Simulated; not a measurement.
**K3CrF6: one candidate structure**

Where does K3CrF6 go from the start given, structure listed in a database for this formula (Fm-3m, No. 225)?

Computed with an electronic-structure code (DFT PBE, scalar-relativistic, plane waves, PAW, unless a step's input says otherwise).

## (1) The starting structure

It takes space group Fm-3m (No. 225, cubic). The conventional cell has a = 8.713 Å, b = 8.713 Å, c = 8.713 Å, α = 90.00°, β = 90.00°, γ = 90.00°. Around K (site symmetry -43m) lie 12 F at 3.09 Å. K (site symmetry m-3m) has 6 F at 2.45 Å as nearest neighbours. Cr (site symmetry m-3m) is surrounded by 6 F at 1.91 Å. F (site symmetry 4mm) has 1 Cr at 1.91 Å and 1 K at 2.45 Å as nearest neighbours.

As a file:

```
CELL_PARAMETERS angstrom
0.00000 4.35643 4.35643
4.35643 0.00000 4.35643
4.35643 4.35643 0.00000
ATOMIC_POSITIONS crystal
K 0.25000 0.25000 0.25000
K 0.75000 0.75000 0.75000
K 0.50000 0.50000 0.50000
Cr 0.00000 0.00000 0.00000
F 0.78111 0.21889 0.21889
F 0.21889 0.78111 0.78111
F 0.21889 0.78111 0.21889
F 0.78111 0.21889 0.78111
F 0.21889 0.21889 0.78111
F 0.78111 0.78111 0.21889
```

## (2) A first look at the start

input.yaml

```yaml
crystal:
  lattice:
    - [0.0, 4.3564347567, 4.3564347567]
    - [4.3564347567, 0.0, 4.3564347567]
    - [4.3564347567, 4.3564347567, 0.0]
  atoms:
    - { symbol: K, position: [0.25, 0.25, 0.25] }
    - { symbol: K, position: [0.75, 0.75, 0.75] }
    - { symbol: K, position: [0.5, 0.5, 0.5] }
    - { symbol: Cr, position: [0.0, 0.0, 0.0], spin: 3.0 }
    - { symbol: F, position: [0.78110542, 0.21889458, 0.21889458] }
    - { symbol: F, position: [0.21889458, 0.78110542, 0.78110542] }
    - { symbol: F, position: [0.21889458, 0.78110542, 0.21889458] }
    - { symbol: F, position: [0.78110542, 0.21889458, 0.78110542] }
    - { symbol: F, position: [0.21889458, 0.21889458, 0.78110542] }
    - { symbol: F, position: [0.78110542, 0.78110542, 0.21889458] }
basis:
  ecutwfc: 420
kpoints:
  mp_grid: { grid: [4, 4, 4] }
hamiltonian:
  xc: pbe
scf:
  occupations: { method: gaussian, width: 0.1 }
  lower_state_search: "off"
output:
  forces: true
  stress: true
  eigenvalues: true
  populations: true
magnetization:
  spin_polarized: true
```

Run with:

```sh
$ dft run input.yaml --threads 1 --pin off --max-ram 2560MiB --backend cpu --events-out ev --progress --plain --runs-dir out
```

What it wrote, shortened:

```text
Warning: RAYON_NUM_THREADS=1 ignored (pool sized by the plan → 1); use --threads N
[...]
Pseudopotentials: kind: paw
Pseudopotential: K, paw, valence charge 9, recommended cutoff 420 eV (normal), K.paw
Pseudopotential: Cr, paw, valence charge 14, recommended cutoff 420 eV (normal), Cr.paw
Pseudopotential: F, paw, valence charge 7, recommended cutoff 420 eV (normal), F.paw
Functional definition: PBE
[...]
Crystal: 10 atoms, lattice volume = 165.357 Å³
Basis set: ecut = 420 eV, 3215 PW (Γ), exchange–correlation on 90×90×90 points (8 copies of the dense FFT grid, shifted against one another)
Bands: 53, of which v1, the nominal top of the filled ones, is band 42 counted from 1 (41 counted from 0)
Symmetry: 48 space group operations
Space group: Fm-3m (ITA 225), of the structure as read, at distance tolerance 5.5e-5 Å
Magnetic group: BNS 225.116 (UNI 1618), of the structure as read, at distance tolerance 5.5e-5 Å
k-points: 8 of 64
[...]
Starting moments: Σ|m| = 3 μB on 1 of 10 sites
[...]
SCF iter   1: F=—  HF=-12861.720933 eV  |F-HF|=—  |Δ(HF+E_count)|=         —  Δρ=8.68e-2 (↑8.68e-2 ↓7.44e-2)  dr2=3.55e1  dr2_m=5.40e-1  M=3.000 μB ∫|m|=3.289 μB  β_m=0.30  ethr=3.10e-3  ⟨swp⟩=9.9  Hψ=3830  notcnv=0
[...]
spin=Collinear: Resta preconditioning applied to the charge; magnetization (m = ρ↑ − ρ↓) channel mixes plain (no charge-response kernel on spin).
[...]
SCF converged after 11 iterations
Magnetization: 3.0000 μB (43.0000 up, 40.0000 down)
Absolute magnetization: 3.1504 μB (∫|ρ↑−ρ↓|, with the PAW one-centre terms)
Spin contamination: 0.0111 ħ² per cell (⟨S²⟩ above its minimum at these occupations)
[...]
Free energy (F): -12852.604551 eV
[...]
E sigma→0 (E₀):  -12852.604551 eV
Fermi energy:    6.216271 eV
[...]
--- Forces (eV/Å), atoms counted from 1 ---
  atom   1  K      0.00000000    -0.00000000    -0.00000000
  atom   2  K     -0.00000000     0.00000000     0.00000000
  atom   3  K      0.00000000    -0.00000000     0.00000000
  atom   4  Cr     0.00000000    -0.00000000    -0.00000000
  atom   5  F      0.12644392     0.00000000     0.00000000
  atom   6  F     -0.12644392     0.00000000     0.00000000
  atom   7  F     -0.00000000     0.12644392    -0.00000000
  atom   8  F      0.00000000    -0.12644392     0.00000000
[...]
--- Stress (GPa, compression-positive) ---
        2.487100      -0.000000       0.000000
       -0.000000       2.487100       0.000000
        0.000000       0.000000       2.487100
  P = ⅓ Tr σ = 2.4871 GPa (24.871 kbar)
--- Band table (eV; the first three rows and the last of 16) ---
[...]
--- Löwdin populations: 10 sites ---
  site symbol       q [e]    m [muB]
     0      K      8.1506     0.0131
     1      K      8.1506     0.0131
     2      K      8.1431    -0.0004
     3     Cr     12.5119     2.7182
     4      F      7.6157     0.0282
     5      F      7.6157     0.0282
     6      F      7.6157     0.0282
     7      F      7.6157     0.0282
     8      F      7.6157     0.0282
     9      F      7.6157     0.0282
  spilling = 0.004216 (of n_electrons = 83.000000)
```

It took 27 s on 1 thread of Intel Xeon at 2.50GHz (Skylake/Cascade Lake), shared host; peak memory 0.53 GiB.

By site:

```
atom  moment in the atom's sphere (μB)  Löwdin electrons
  K1                              0.00              8.15
  K2                              0.00              8.15
  K3                              0.00              8.14
 Cr4                              2.35             12.51
  F5                              0.02              7.62
  F6                              0.02              7.62
  F7                              0.02              7.62
  F8                              0.02              7.62
  F9                              0.02              7.62
 F10                              0.02              7.62
```

The Löwdin counts miss 0.35 of the 83 electrons, which the atomic orbitals do not span, so they are no charges.

From the probe: pressure 2.5 GPa, largest force 0.13 eV/Å, gap on this mesh 2.60 eV. By this gap the next run takes a mesh of 6×6×6 and a smearing of 0.02 eV.

## (3) Relaxing cell and atoms

input.yaml, as its differences from that of step 2:

```diff
@@ -9,3 +9,3 @@
     - { symbol: K, position: [0.5, 0.5, 0.5] }
-    - { symbol: Cr, position: [0.0, 0.0, 0.0], spin: 3.0 }
+    - { symbol: Cr, position: [0.0, 0.0, 0.0], spin: 2.58 }
     - { symbol: F, position: [0.78110542, 0.21889458, 0.21889458] }
@@ -19,3 +19,3 @@
 kpoints:
-  mp_grid: { grid: [4, 4, 4] }
+  mp_grid: { grid: [6, 6, 6] }
 hamiltonian:
@@ -23,4 +23,3 @@
 scf:
-  occupations: { method: gaussian, width: 0.1 }
-  lower_state_search: "off"
+  occupations: { method: gaussian, width: 0.02 }
 output:
@@ -32 +31,6 @@
   spin_polarized: true
+relax:
+  adjacent_minimum: "off"
+  f_tol: 0.01
+  max_steps: 80
+  cell: { stress_tol: 0.05 }
```

Run with:

```sh
$ dft run input.yaml --threads 1 --pin off --max-ram 2560MiB --backend cpu --events-out ev --progress --plain --runs-dir out
```

What it wrote:

```text
Warning: RAYON_NUM_THREADS=1 ignored (pool sized by the plan → 1); use --threads N
Engine: dft, x86_64-unknown-linux-gnu
[... 5 set-up lines as earlier in the session ...]
  parameter kappa = 0.804
  parameter beta = 0.06672455060314922
  exchange = pbe_x(kappa = kappa, mu = beta*pi^2/3)
  correlation = pbe_c(beta = beta)
Crystal: 10 atoms, lattice volume = 165.357 Å³
Basis set: ecut = 420 eV, 3215 PW (Γ), exchange–correlation on 90×90×90 points (8 copies of the dense FFT grid, shifted against one another)
Bands: 53, of which v1, the nominal top of the filled ones, is band 42 counted from 1 (41 counted from 0)
[... 2 set-up lines as earlier in the session ...]
Magnetic group: BNS 225.116 (UNI 1618), of the structure as read, at distance tolerance 5.5e-5 Å
k-points: 16 of 216
Non-local potential: K, projectors of the file, l = 0: 3, l = 1: 2, l = 2: 2
Non-local potential: Cr, projectors of the file, l = 0: 3, l = 1: 2, l = 2: 3, l = 3: 1
Non-local potential: F, projectors of the file, l = 0: 2, l = 1: 2, l = 2: 1
PAW form: soft (Blöchl's): semilocal exchange-correlation on the pseudo side does not see the compensation charge
PAW one-centre angular grid: K, 110 points (default); XC on 64 Gauss nodes
PAW one-centre angular grid: Cr, 590 points (default); XC on 64 Gauss nodes
PAW one-centre angular grid: F, 110 points (default); XC on 64 Gauss nodes
Initial density: superposition of atomic densities (chi_scale 0.1, normalization cell, long waves kept (reshape's long-wave potential 0.03 eV rms))
Starting moments: Σ|m| = 2.58 μB on 1 of 10 sites
Initial wavefunctions: pseudopotential atomic-orbital guess
Functional: x = pbe(κ = 0.804, μ = 0.2195149727645171), c = pbe(β = 0.06672455060314922)
SCF iter   1: F=—  HF=-12861.992041 eV  |F-HF|=—  |Δ(HF+E_count)|=         —  Δρ=8.41e-2 (↑8.41e-2 ↓7.17e-2)  dr2=3.20e1  dr2_m=8.59e-1  M=3.000 μB ∫|m|=3.114 μB  β_m=0.30  ethr=3.10e-3  ⟨swp⟩=8.7  Hψ=7419  notcnv=0
Mixer restart at iter 1: flushing history
preconditioner: auto → Resta (q_TF=auto, 2.432 Å⁻¹)  ε∞=4.0  [insulator: Δε(μ)=1.389 eV  Ē_g=13.813 eV  σ=0.020 eV  W_gap=1.00  n_scr=50 (ndim 8)  ℏωp=24.0 eV  f_vac=0.006  D(μ)=0.00/eV (n_scr^D=0)  ε∞_Penn≈4.0]
spin=Collinear: Resta preconditioning applied to the charge; magnetization (m = ρ↑ − ρ↓) channel mixes plain (no charge-response kernel on spin).
SCF iter   2: F=—  HF=-12854.496477 eV  |F-HF|=—  |Δ(HF+E_count)|=    7.50e0  Δρ=3.16e-2 (↑3.16e-2 ↓2.55e-2)  dr2=5.47e0  dr2_m=4.03e-1  M=3.000 μB ∫|m|=3.090 μB  β_m=0.37  ethr=3.10e-3  ⟨swp⟩=3.4  Hψ=3649  notcnv=0  defer=195
SCF iter   3: F=—  HF=-12853.061628 eV  |F-HF|=—  |Δ(HF+E_count)|=    1.43e0  Δρ=1.61e-2 (↑1.61e-2 ↓1.35e-2)  dr2=1.56e0  dr2_m=1.37e-1  M=3.000 μB ∫|m|=3.102 μB  β_m=0.61  ethr=3.10e-3  ⟨swp⟩=3.0  Hψ=3287  notcnv=0  defer=197
SCF iter   4: F=—  HF=-12852.602227 eV  |F-HF|=—  |Δ(HF+E_count)|=   4.59e-1  Δρ=4.02e-3 (↑3.77e-3 ↓4.02e-3)  dr2=1.00e-1  dr2_m=1.45e-4  M=3.000 μB ∫|m|=3.130 μB  β_m=0.72  ethr=1.88e-3  ⟨swp⟩=3.7  Hψ=3358  notcnv=0  defer=198
SCF iter   5: F=—  HF=-12852.600165 eV  |F-HF|=—  |Δ(HF+E_count)|=         —  Δρ=2.13e-3 (↑2.13e-3 ↓1.44e-3)  dr2=1.49e-2  dr2_m=3.84e-4  M=3.000 μB ∫|m|=3.142 μB  β_m=0.72  ethr=1.21e-4  ⟨swp⟩=3.7  Hψ=3380  notcnv=0  defer=198
Mixer restart at iter 5: flushing history
SCF iter   6: F=—  HF=-12852.603213 eV  |F-HF|=—  |Δ(HF+E_count)|=   3.05e-3  Δρ=8.24e-4 (↑8.24e-4 ↓5.34e-4)  dr2=2.27e-3  dr2_m=9.34e-5  M=3.000 μB ∫|m|=3.140 μB  β_m=0.70  ethr=1.80e-5  ⟨swp⟩=3.3  Hψ=3530  notcnv=0  defer=189
SCF iter   7: F=—  HF=-12852.603613 eV  |F-HF|=—  |Δ(HF+E_count)|=   4.00e-4  Δρ=3.80e-4 (↑3.80e-4 ↓3.29e-4)  dr2=8.86e-4  dr2_m=3.61e-6  M=3.000 μB ∫|m|=3.141 μB  β_m=0.84  ethr=2.74e-6  ⟨swp⟩=2.1  Hψ=3216  notcnv=0  defer=189
SCF iter   8: F=—  HF=-12852.604268 eV  |F-HF|=—  |Δ(HF+E_count)|=   6.55e-4  Δρ=3.14e-4 (↑3.11e-4 ↓3.14e-4)  dr2=4.32e-4  dr2_m=2.34e-7  M=3.000 μB ∫|m|=3.141 μB  β_m=0.62  ethr=1.07e-6  ⟨swp⟩=2.0  Hψ=2498  notcnv=0  defer=189
SCF iter   9: F=—  HF=-12852.604298 eV  |F-HF|=—  |Δ(HF+E_count)|=   2.96e-5  Δρ=7.32e-5 (↑7.32e-5 ↓6.78e-5)  dr2=2.70e-5  dr2_m=7.42e-8  M=3.000 μB ∫|m|=3.141 μB  β_m=0.81  ethr=5.20e-7  ⟨swp⟩=2.0  Hψ=2290  notcnv=0  defer=189
SCF iter  10: F=—  HF=-12852.604795 eV  |F-HF|=—  |Δ(HF+E_count)|=   4.98e-4  Δρ=1.62e-5 (↑1.62e-5 ↓1.59e-5)  dr2=1.89e-6  dr2_m=2.38e-9  M=3.000 μB ∫|m|=3.141 μB  β_m=0.91  ethr=3.25e-8  ⟨swp⟩=2.8  Hψ=2755  notcnv=0  defer=189
SCF iter  11: F=—  HF=-12852.604797 eV  |F-HF|=—  |Δ(HF+E_count)|=   1.60e-6  Δρ=3.61e-6 (↑3.61e-6 ↓2.66e-6)  dr2=8.33e-8  dr2_m=6.38e-10  M=3.000 μB ∫|m|=3.141 μB  β_m=0.95  ethr=2.28e-9  ⟨swp⟩=2.0  Hψ=2645  notcnv=0  defer=189
SCF iter  12: F=-12852.604797 eV  HF=-12852.604797 eV  |F-HF|=5.30e-9  |Δ(HF+E_count)|=   7.22e-8  Δρ=1.36e-6 (↑1.36e-6 ↓1.36e-6)  dr2=1.44e-8  dr2_m=2.55e-11  M=3.000 μB ∫|m|=3.141 μB  ethr=1.00e-10  ⟨swp⟩=10.8  Hψ=8662  notcnv=0
SCF 1 converged in 12 iterations: F = -12852.604797 eV  dr2 = 1.44e-8
relax step   1: F+E_penalty+E_count = -12852.60479672 eV  Δ(F+E_penalty+E_count) = +0.000e0 eV  max|allowed force component| = 1.264e-1 eV/Å  Δτ_max = 0.0000 Å  P = +2.489 GPa  Ω = 165.357 Å³  (12 SCF iters, dr2 threshold 1.00e-7 eV, accepted)
[... from here on, the SCF cycles and remarks between the steps are left out ...]
relax step   2: F+E_penalty+E_count = -12852.63306107 eV  Δ(F+E_penalty+E_count) = -2.826e-2 eV  max|allowed force component| = 1.691e-1 eV/Å  Δτ_max = 0.0185 Å  P = +0.403 GPa  Ω = 172.696 Å³  energy of the carried Pulay correction = -1.980e-2 eV  (8 SCF iters, dr2 threshold 1.00e-6 eV, accepted)
relax step   3: F+E_penalty+E_count = -12852.63691961 eV  Δ(F+E_penalty+E_count) = -3.859e-3 eV  max|allowed force component| = 9.970e-3 eV/Å  Δτ_max = 0.0074 Å  P = +0.019 GPa  Ω = 172.827 Å³  energy of the carried Pulay correction = -2.014e-2 eV  (8 SCF iters, dr2 threshold 1.00e-6 eV, accepted)
relax step   4: F+E_penalty+E_count = -12852.66458557 eV  Δ(F+E_penalty+E_count) = -2.767e-2 eV  max|allowed force component| = 1.026e-2 eV/Å  Δτ_max = 0.0000 Å  P = +0.342 GPa  Ω = 172.827 Å³  stress off target by 3.42e-1 GPa  SCF on the basis re-selected at this cell (its energy is not comparable with the rows above)  (8 SCF iters)
relax step   5: F+E_penalty+E_count = -12852.66288807 eV  Δ(F+E_penalty+E_count) = +1.697e-3 eV  max|allowed force component| = 4.095e-4 eV/Å  Δτ_max = 0.0020 Å  P = +0.060 GPa  Ω = 173.957 Å³  energy of the carried Pulay correction = -3.047e-3 eV  (6 SCF iters, dr2 threshold 2.93e-7 eV, accepted)
relax step   6: F+E_penalty+E_count = -12852.66223874 eV  Δ(F+E_penalty+E_count) = +6.493e-4 eV  max|allowed force component| = 1.164e-3 eV/Å  Δτ_max = 0.0005 Å  P = +0.000 GPa  Ω = 174.209 Å³  energy of the carried Pulay correction = -3.745e-3 eV  (7 SCF iters, dr2 threshold 9.12e-9 eV, accepted)
relax step   7: F+E_penalty+E_count = -12852.66596275 eV  Δ(F+E_penalty+E_count) = -3.724e-3 eV  max|allowed force component| = 1.173e-3 eV/Å  Δτ_max = 0.0000 Å  P = +0.020 GPa  Ω = 174.209 Å³  stress off target by 1.95e-2 GPa  SCF on the basis re-selected at this cell (its energy is not comparable with the rows above)  (7 SCF iters)
basis re-selected at this cell: Δ(F+E_penalty+E_count) = -3.724e-3 eV, ΔP = +0.019 GPa vs the last step (what re-selecting the basis moved, of the pressure what is left beyond the Pulay correction that the steps carried, after the strain that the cell walked since its last selection, with what the two solves' SCF thresholds leave and, on support functions, any second-order correction that the steps lacked; it is no measure of the basis error at this ecutwfc). This SCF's stress stands 1.95e-2 GPa from its target on what of the cell is left free (relax.cell.stress_tol is 5.00e-2 GPa) and its largest allowed force component is 1.17e-3 eV/Å (relax.f_tol is 1.00e-2 eV/Å): within both
SCF converged after 7 iterations
Magnetization: 3.0000 μB (43.0000 up, 40.0000 down)
Absolute magnetization: 3.1583 μB (∫|ρ↑−ρ↓|, with the PAW one-centre terms)
Spin contamination: 0.0119 ħ² per cell (⟨S²⟩ above its minimum at these occupations)
Per-site moments (μB) at R_I (Å): [(0.0007794403858848038, 1.2984794425157715), (0.000779440385885001, 1.2984794425157715), (-0.0011027472254002309, 1.0337398198434902), (2.37109874952146, 0.7947981667690854), (0.015866511278948173, 0.7947981667690855), (0.015866511278948215, 0.7947981667690854), (0.01586651127894817, 0.7947981667690855), (0.01586651127894829, 0.7947981667690854), (0.015866511278948347, 0.7947981667690858), (0.015866511278948305, 0.7947981667690854)]
Free energy (F): -12852.665963 eV
Harris-Foulkes:  -12852.665963 eV  (|F-HF|=3.64e-12)
Internal energy: -12852.665963 eV  (E = F + TS)
E sigma→0 (E₀):  -12852.665963 eV
Fermi energy:    5.604454 eV
--- Per-component energies (eV) ---
  E_band       = -871.334454
  E_kinetic    = 2340.977964
  E_local      = -8271.734640  (includes V_loc(G=0)·N_el)
  E_nonlocal   = 558.356694
  E_hartree    = 3254.122784
  E_xc         = -1024.906739
  E_vxc        = -1287.334059  (∫ρ·V_xc dr)
  E_paw        = -4743.130572  (= ΣΔE_a)
  E_vpaw       = -719.858677  (= ΣTr[D̂ρ^β])
  E_aug_tail   = 0.012929  (compensation charges beyond the density's cutoff)
  E_ewald      = -4966.364382
  E_smearing   = -0.000000  (= −TS)
  E_closure    = 0.000000  (closes the sum)
  Σ components = -12852.665963   (vs F -12852.665963, Δ=0.00e0)
--- Forces (eV/Å), atoms counted from 1 ---
  atom   1  K      0.00000000     0.00000000     0.00000000
  atom   2  K     -0.00000000    -0.00000000    -0.00000000
  atom   3  K      0.00000000     0.00000000     0.00000000
  atom   4  Cr     0.00000000    -0.00000000     0.00000000
  atom   5  F     -0.00117293    -0.00000000    -0.00000000
  atom   6  F      0.00117293     0.00000000     0.00000000
  atom   7  F     -0.00000000    -0.00117293    -0.00000000
  atom   8  F      0.00000000     0.00117293     0.00000000
  atom   9  F     -0.00000000    -0.00000000    -0.00117293
  atom  10  F      0.00000000     0.00000000     0.00117293
  max |Σ_I F_I| component: 1.26e-18 eV/Å
--- Stress (GPa, compression-positive) ---
        0.019532      -0.000000      -0.000000
       -0.000000       0.019532      -0.000000
       -0.000000      -0.000000       0.019532
  P = ⅓ Tr σ = 0.0195 GPa (0.195 kbar)
--- Band table (eV; the first three rows and the last of 32) ---
  k-point 0 ↑: bands = ["-68.3213", "-39.6734", "-39.6734", "-39.6734", "-25.4587", "-25.4476", "-24.1763", "-18.6037", "-18.2308", "-18.2308", "-18.2196", "-18.2196", "-18.2196", "-8.9673", "-8.9673", "-8.9673", "-8.9186", "-8.9186", "-8.9186", "-7.7363", "-7.7363", "-7.7363", "-1.4774", "-1.0793", "-1.0793", "-0.8369", "-0.8369", "-0.8369", "-0.3479", "-0.3479", "-0.3479", "0.6374", "0.6374", "0.6374", "0.7940", "0.7940", "0.7940", "1.1418", "1.1418", "1.1418", "4.2502", "4.2502", "4.2502", "6.9879", "6.9879", "7.5459", "10.5769", "10.5769", "11.1643", "11.1643", "11.1643", "11.6435", "11.6435"]
[... 3 lines left out ...]
--- Relaxed structure (5 steps of the walk, 5 accepted, 2 SCFs on fresh bases) ---
  F+E_penalty+E_count = -12852.66596275 eV   max|allowed force component| = 1.173e-3 eV/Å   (the final SCF, on the basis selected at the relaxed cell)
  cell:  # Å, volume = 174.2088 Å³
    - [4.8724495154473395e-34, 4.432819361485032, 4.432819361485032]
    - [4.432819361485032, 4.426604444587111e-34, 4.432819361485032]
    - [4.432819361485032, 4.432819361485032, 4.458450528783641e-35]
  atoms:
    - { symbol: K, position: [0.25, 0.25, 0.25] }
    - { symbol: K, position: [0.75, 0.75, 0.75] }
    - { symbol: K, position: [0.5, 0.5, 0.5] }
    - { symbol: Cr, position: [-4.927699877106478e-19, -1.8416656106357563e-19, 2.7376110428369314e-19] }
    - { symbol: F, position: [0.7826684015896563, 0.21733159841034372, 0.21733159841034366] }
    - { symbol: F, position: [0.21733159841034366, 0.7826684015896563, 0.7826684015896563] }
    - { symbol: F, position: [0.21733159841034372, 0.7826684015896563, 0.21733159841034366] }
    - { symbol: F, position: [0.7826684015896563, 0.21733159841034366, 0.7826684015896563] }
    - { symbol: F, position: [0.21733159841034372, 0.21733159841034372, 0.7826684015896563] }
    - { symbol: F, position: [0.7826684015896563, 0.7826684015896563, 0.21733159841034366] }
--- Löwdin populations: 10 sites ---
  site symbol       q [e]    m [muB]
     0      K      8.1501     0.0124
     1      K      8.1501     0.0124
     2      K      8.1443    -0.0002
     3     Cr     12.4957     2.7306
     4      F      7.6184     0.0261
     5      F      7.6184     0.0261
     6      F      7.6184     0.0261
     7      F      7.6184     0.0261
     8      F      7.6184     0.0261
     9      F      7.6184     0.0261
  spilling = 0.004208 (of n_electrons = 83.000000)
```

It took 4.8 min on 1 thread of Intel Xeon at 2.50GHz (Skylake/Cascade Lake), shared host; peak memory 0.63 GiB.

Relaxation path:

| step | energy from step 1 (eV/cell) | largest force component (eV/Å) | pressure (GPa) | volume (Å³) |
| --- | --- | --- | --- | --- |
| 1 | 0.0000 | 0.1264 | 2.49 | 165.36 |
| 2 | -0.0283 | 0.1691 | 0.40 | 172.70 |
| 3 | -0.0321 | 0.0100 | 0.02 | 172.83 |
| 4 | -0.0598 | 0.0103 | 0.34 | 172.83 |
| 5 | -0.0581 | 0.0004 | 0.06 | 173.96 |
| 6 | -0.0574 | 0.0012 | 0.00 | 174.21 |
| 7 | -0.0612 | 0.0012 | 0.02 | 174.21 |

Step 1 is the start. Steps 4, 7 each repeat the geometry before them on a plane-wave basis chosen anew, so the energy can jump there without any move.

Lengths and angles in the start's conventional setting:

|  | before | after | change |
| --- | --- | --- | --- |
| a (Å) | 8.713 | 8.866 | +1.8 % |
| b (Å) | 8.713 | 8.866 | +1.8 % |
| c (Å) | 8.713 | 8.866 | +1.8 % |
| volume (Å³/atom) | 16.54 | 17.42 | +5.4 % |
| shortest distance (Å) | 1.907 | 1.927 | +1.0 % |
| space group (0.01 Å) | Fm-3m | Fm-3m | same |

Forces and stress were held to the start's 48 operations: a distortion of lower symmetry was not tested.

Per atom:

```
atom  moment in the atom's sphere (μB)  Löwdin electrons
  K1                              0.00              8.15
  K2                              0.00              8.15
  K3                              0.00              8.14
 Cr4                              2.37             12.50
  F5                              0.02              7.62
  F6                              0.02              7.62
  F7                              0.02              7.62
  F8                              0.02              7.62
  F9                              0.02              7.62
 F10                              0.02              7.62
```

The Löwdin counts miss 0.35 of the 83 electrons, which the atomic orbitals do not span, so they are no charges.

## (4) Results

Formation energies count from the elements, computed with the same settings in runs not shown here.

```
                          quantity                                                                      value
               cell (conventional)  a = 8.866 Å, b = 8.866 Å, c = 8.866 Å, α = 90.00°, β = 90.00°, γ = 90.00°
                       space group                                                            Fm-3m (No. 225)
                            volume                                                              17.42 Å³/atom
                   gap on the mesh                                                                    2.50 eV
formation energy from the elements                                                             -2.800 eV/atom
                    largest moment                                                                    2.37 μB
```

**Reading.** The space group stayed Fm-3m, and from the first guess the volume went from 16.54 to 17.42 Å³/atom. With -2.80 eV/atom it lies under the elements, which doesn't yet make it stable against other compounds of them.

The gaps are Kohn-Sham values of a semilocal functional, not quasiparticle or optical gaps. Such gaps usually fall short of the measured ones.
